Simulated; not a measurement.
**Rb: response to strain**

Aim: deform Rb (equal xy, yz and zx engineering shear strains of +2 %) and compute stress, forces and field gradients with LAPW, PAW and all-electron datasets made for the crystal.

Method: DFT PBEsol, scalar-relativistic.

### Step 1. The structure to begin with

The structure is cubic, space group Im-3m (No. 229). Conventional cell: a = 5.612 Å, b = 5.612 Å, c = 5.612 Å, α = 90.00°, β = 90.00°, γ = 90.00°.

Coordinates:

```xyz
1
Lattice="-2.8060 2.8060 2.8060 2.8060 -2.8060 2.8060 2.8060 2.8060 -2.8060" Properties=species:S:1:pos:R:3 pbc="T T T"
Rb    0.0000    0.0000    0.0000
```

### Step 2. The deformed structure

Space group Im-3m before, R-3m after.

### Step 3. LAPW, all electrons

input.yaml

```yaml
crystal:
  lattice:
    - [-2.74988, 2.806, 2.806]
    - [2.806, -2.74988, 2.806]
    - [2.806, 2.806, -2.74988]
  atoms:
    - { symbol: Rb, position: [0.0, 0.0, 0.0] }
kpoints:
  mp_grid: { grid: [8, 8, 8] }
  band_path:
    path:
      - [0.0, 0.0, 0.0]
      - [0.0, 0.0, 0.5]
      - [-0.5, 0.5, 0.5]
      - [-0.7448729721, 0.2551270279, 0.2551270279]
      - [0.2551270279, 0.2551270279, 0.2551270279]
      - [0.0, 0.0, 0.0]
      - [-0.5, 0.0, 0.5]
    npoints: 5
scf:
  occupations: { method: fermi_dirac, width: 0.05 }
hamiltonian:
  xc: pbesol
  pseudopotentials: { kind: all_electron, lapw: { basis_error: 0.001 } }
output:
  forces: true
  stress: true
  eigenvalues: true
```

On the command line:

```bash
> dft run input.yaml --threads 1 --pin off --max-ram 3072MiB --backend cpu --events-out ev --progress --plain --runs-dir out
```

Standard output, shortened:

```text
LAPW: plane waves up to 3.712 Å⁻¹, error target 1.0e-3 eV per atom; small_component_spin mean_spin; Rb in spheres of 2.414 Å, 9 of its electrons in bands, Dirac shells []
[...]
Pseudopotentials: kind: all_electron
Pseudopotential: Rb, LAPW, valence charge 9, Koelling and Harmon's equation, gaussian nucleus
Functional definition: PBEsol
[...]
Crystal: 1 atoms, lattice volume = 88.347 Å³
Basis set: ecut = 52.50579191551657 eV, 79 PW (Γ), exchange–correlation at level 2
Bands: 9, of which v1, the nominal top of the filled ones, is band 5 counted from 1 (4 counted from 0)
Symmetry: 12 space group operations
Space group: R-3m (ITA 166), of the structure as read, at distance tolerance 4.5e-5 Å
k-points: 65 of 512
[...]
SCF iter   1: F=—  HF=-81072.272789 eV  |F-HF|=—  |Δ(HF+E_count)|=         —  Δρ=1.09e-3  dr2=2.41e-3  ethr=2.68e-5  ⟨swp⟩=4.4  Hψ=4919  notcnv=0
[...]
SCF iter   7: F=-81072.272382 eV  HF=-81072.272382 eV  |F-HF|=8.57e-9  |Δ(HF+E_count)|=   7.86e-8  Δρ=2.99e-6  dr2=1.51e-8  ethr=6.14e-9  ⟨swp⟩=2.0  Hψ=1995  notcnv=0
[...]
NSCF: frozen V_eff on 31 k-points
SCF converged after 7 iterations
Free energy (F): -81072.272382 eV
[...]
E sigma→0 (E₀):  -81072.267181 eV
Entropy (-TS):   -0.010402 eV (-10.402 meV/atom)
Fermi energy:    2.632373 eV
[...]
--- Forces (eV/Å), atoms counted from 1 ---
  atom   1  Rb     0.00000000     0.00000000     0.00000000
[...]
--- Stress (GPa, compression-positive) ---
       -0.053941      -0.022344      -0.022344
       -0.022344      -0.053941      -0.022344
       -0.022344      -0.022344      -0.053941
  P = ⅓ Tr σ = -0.0539 GPa (-0.539 kbar)
--- Band table (eV; the first three rows and the last of 65) ---
  k-point 0: bands = ["-26.2261", "-10.2702", "-10.2667", "-10.2667", "0.5984", "6.2642", "6.2642", "6.4145", "7.3026"]
[...]
```

Run time: 2.5 s. Hardware: 1 thread of Intel Xeon Platinum 8488C (Sapphire Rapids), shared host; peak memory 0.24 GiB.

In short: pressure -0.05 GPa; no gap.

### Step 4. PAW on the default files

input.yaml

```yaml
crystal:
  lattice:
    - [-2.74988, 2.806, 2.806]
    - [2.806, -2.74988, 2.806]
    - [2.806, 2.806, -2.74988]
  atoms:
    - { symbol: Rb, position: [0.0, 0.0, 0.0] }
kpoints:
  mp_grid: { grid: [8, 8, 8] }
scf:
  occupations: { method: fermi_dirac, width: 0.05 }
hamiltonian:
  xc: pbesol
  pseudopotentials: { kind: paw }
output:
  forces: true
  stress: true
  eigenvalues: true
  efg: { contact_densities: true }
  write_density: true
  write_potential: true
  elf: true
  volumetric_format: npy
```

On the command line:

```bash
> dft run input.yaml --threads 1 --pin off --max-ram 3072MiB --backend cpu --events-out ev --progress --plain --runs-dir out
```

Standard output, shortened:

```text
Rb: output.efg is read without spin–orbit coupling, which moves field gradients at and beside such atoms by some per cent and up to a factor of two; PAW files take it under magnetization.noncollinear and magnetization.spin_orbit
[...]
Pseudopotentials: kind: paw
Pseudopotential: Rb, paw, valence charge 9, recommended cutoff 420 eV (normal)
[... 1 set-up line as earlier in the session ...]
[...]
Crystal: 1 atoms, lattice volume = 88.347 Å³
Basis set: ecut = 420 eV, 1739 PW (Γ), exchange–correlation on 72×72×72 points (8 copies of the dense FFT grid, shifted against one another)
Bands: 9, of which v1, the nominal top of the filled ones, is band 5 counted from 1 (4 counted from 0)
[... 2 set-up lines as earlier in the session ...]
k-points: 65 of 512
[...]
SCF converged after 6 iterations
Free energy (F): -3216.990820 eV
[...]
E sigma→0 (E₀):  -3216.985620 eV
Entropy (-TS):   -0.010402 eV (-10.402 meV/atom)
Fermi energy:    2.018057 eV
[...]
--- Forces (eV/Å), atoms counted from 1 ---
  atom   1  Rb    -0.00000000    -0.00000000     0.00000000
[...]
--- Stress (GPa, compression-positive) ---
       -0.054576      -0.022392      -0.022392
       -0.022392      -0.054576      -0.022392
       -0.022392      -0.022392      -0.054576
  P = ⅓ Tr σ = -0.0546 GPa (-0.546 kbar)
--- PAW observables at the nuclei: V_zz in 10²¹ V/m², potentials from the cell's mean, atoms counted from 1 ---
  atom   1  Rb V_zz =    -0.187829   η = 0.0000   by run symmetry: allowed
            electrostatic potential = -5298.816421 V   contact ρ = 361354.145028 e/Å³
--- Band table (eV; the first three rows and the last of 65) ---
  k-point 0: bands = ["-26.8405", "-10.8842", "-10.8807", "-10.8807", "-0.0160", "5.6500", "5.6500", "5.8002", "6.6885"]
[...]
```

It took 4.6 s on 1 thread of Intel Xeon Platinum 8488C (Sapphire Rapids), shared host; peak memory 0.42 GiB.

This run gives: pressure -0.05 GPa; no gap; Vzz Rb -0.19 (η = 0.00) (10²¹ V/m²).

The fields are shown in the conventional cell of this run's space group, carried over from its grid by interpolation.

Density in a lattice plane of the grid's cell (edges 7.86 and 4.96 Å, at 0.000 of the third edge), which holds Rb.

Ten even steps from '0' (0.01 e/Å³) to '9' (2.04 e/Å³):
```
996200000000000000000269
542000000000000000000024
100000000000000000000000
000000000000000000000000
000000000000000000000000
000000000000000000000000
000000000000000000000000
000000000000000000000000
100000000000000000000000
542000000000000000000024
996200000000000000000269
488300000000000000000388
```
Columns run along the first of these edges and rows up along the second, over one cell in 24 and 12 even steps from the bottom left corner. Atoms in the plane (fractional): Rb at (0.00, 0.00).

ELF in the same plane.

Ten even steps from '0' (0.01) to '9' (0.87):
```
689940024443334442004998
999510024432223442001599
653100134321112343100135
000001344321112344310000
000124444321112344442100
122345544321112344554322
000124444321112344442100
000001344321112344310000
653100134321112343100135
999510024432223442001599
689940024443334442004998
049950013444444431005994
```
Columns run along the first of these edges and rows up along the second, over one cell in 24 and 12 even steps from the bottom left corner. Atoms in the plane (fractional): Rb at (0.00, 0.00).

Both are smooth fields of the valence electrons: close to the nuclei they are not physical.

### Step 5. All-electron PAW on datasets made for the crystal

input.yaml: that of step 4 with these lines changed.

```diff
@@ -13,3 +13,3 @@
   xc: pbesol
-  pseudopotentials: { kind: paw }
+  pseudopotentials: { kind: all_electron, datasets: crystal }
 output:
@@ -19,5 +19 @@
   efg: { contact_densities: true }
-  write_density: true
-  write_potential: true
-  elf: true
-  volumetric_format: npy
```

On the command line:

```bash
> dft run input.yaml --threads 1 --pin off --max-ram 3072MiB --backend cpu --events-out ev --progress --plain --runs-dir out
```

Standard output, shortened:

```text
[...]
Rb: output.efg is read without spin–orbit coupling, which moves field gradients at and beside such atoms by some per cent and up to a factor of two; PAW files take it under magnetization.noncollinear and magnetization.spin_orbit
[...]
[... 1 set-up line as earlier in the session ...]
Pseudopotential: Rb, paw, valence charge 9, recommended cutoff 180 eV (normal), Koelling and Harmon's equation, gaussian nucleus
[... 1 set-up line as earlier in the session ...]
[...]
Crystal: 1 atoms, lattice volume = 88.347 Å³
Basis set: ecut = 180 eV, 477 PW (Γ), exchange–correlation on 48×48×48 points (8 copies of the dense FFT grid, shifted against one another)
Bands: 9, of which v1, the nominal top of the filled ones, is band 5 counted from 1 (4 counted from 0)
[... 2 set-up lines as earlier in the session ...]
k-points: 65 of 512
[...]
In the spheres:  the bands' charges fall short by 1.5e-6 e at most (sound up to 1e-3)
Fermi energy:    2.632117 eV
[...]
  The terms above E_closure are by the made datasets' own strengths, without shells solved beside the bands.
--- Forces (eV/Å), atoms counted from 1 ---
  atom   1  Rb    -0.00000000    -0.00000000    -0.00000000
[...]
--- Stress (GPa, compression-positive) ---
       -0.054772      -0.022395      -0.022395
       -0.022395      -0.054772      -0.022395
       -0.022395      -0.022395      -0.054772
  P = ⅓ Tr σ = -0.0548 GPa (-0.548 kbar)
--- PAW observables at the nuclei: V_zz in 10²¹ V/m², potentials from the cell's mean, atoms counted from 1 ---
  atom   1  Rb V_zz =    -0.185565   η = 0.0000   by run symmetry: allowed
            electrostatic potential = -5296.943715 V   contact ρ = 361423.075375 e/Å³
--- Band table (eV; the first three rows and the last of 65) ---
  k-point 0: bands = ["-26.2260", "-10.2702", "-10.2666", "-10.2666", "0.5982", "6.2638", "6.2638"]
[...]
```

Run time: 4.5 s. Hardware: 1 thread of Intel Xeon Platinum 8488C (Sapphire Rapids), shared host; peak memory 0.37 GiB.

In short: pressure -0.05 GPa; no gap; Vzz Rb -0.19 (η = 0.00) (10²¹ V/m²).

### Step 6. Stress and forces compared

Stress (GPa, compression positive):

```
          method     xx     yy     zz     yz     xz     xy
            LAPW  -0.05  -0.05  -0.05  -0.02  -0.02  -0.02
             PAW  -0.05  -0.05  -0.05  -0.02  -0.02  -0.02
crystal datasets  -0.05  -0.05  -0.05  -0.02  -0.02  -0.02
```

| method | pressure (GPa) | Vzz Rb (10²¹ V/m²) | SCF cycles, all passes |
| --- | --- | --- | --- |
| LAPW | -0.05 | – | 7 |
| PAW | -0.05 | -0.19 | 6 |
| crystal datasets | -0.05 | -0.19 | 8 |

### Step 7. Outcome

| quantity | value |
| --- | --- |
| pressure | LAPW -0.05, PAW -0.05, crystal datasets -0.05 GPa |
| largest shear or deviatoric stress (LAPW) | 0.02 GPa |

**Reading.** The largest part of the stress beyond the pressure is 0.02 GPa in size. No run of the undeformed cell stands beside it, so the pressure holds what the given cell had before the change. PAW: stress within 0.01 GPa of LAPW. Crystal datasets: stress within 0.01 GPa of LAPW.
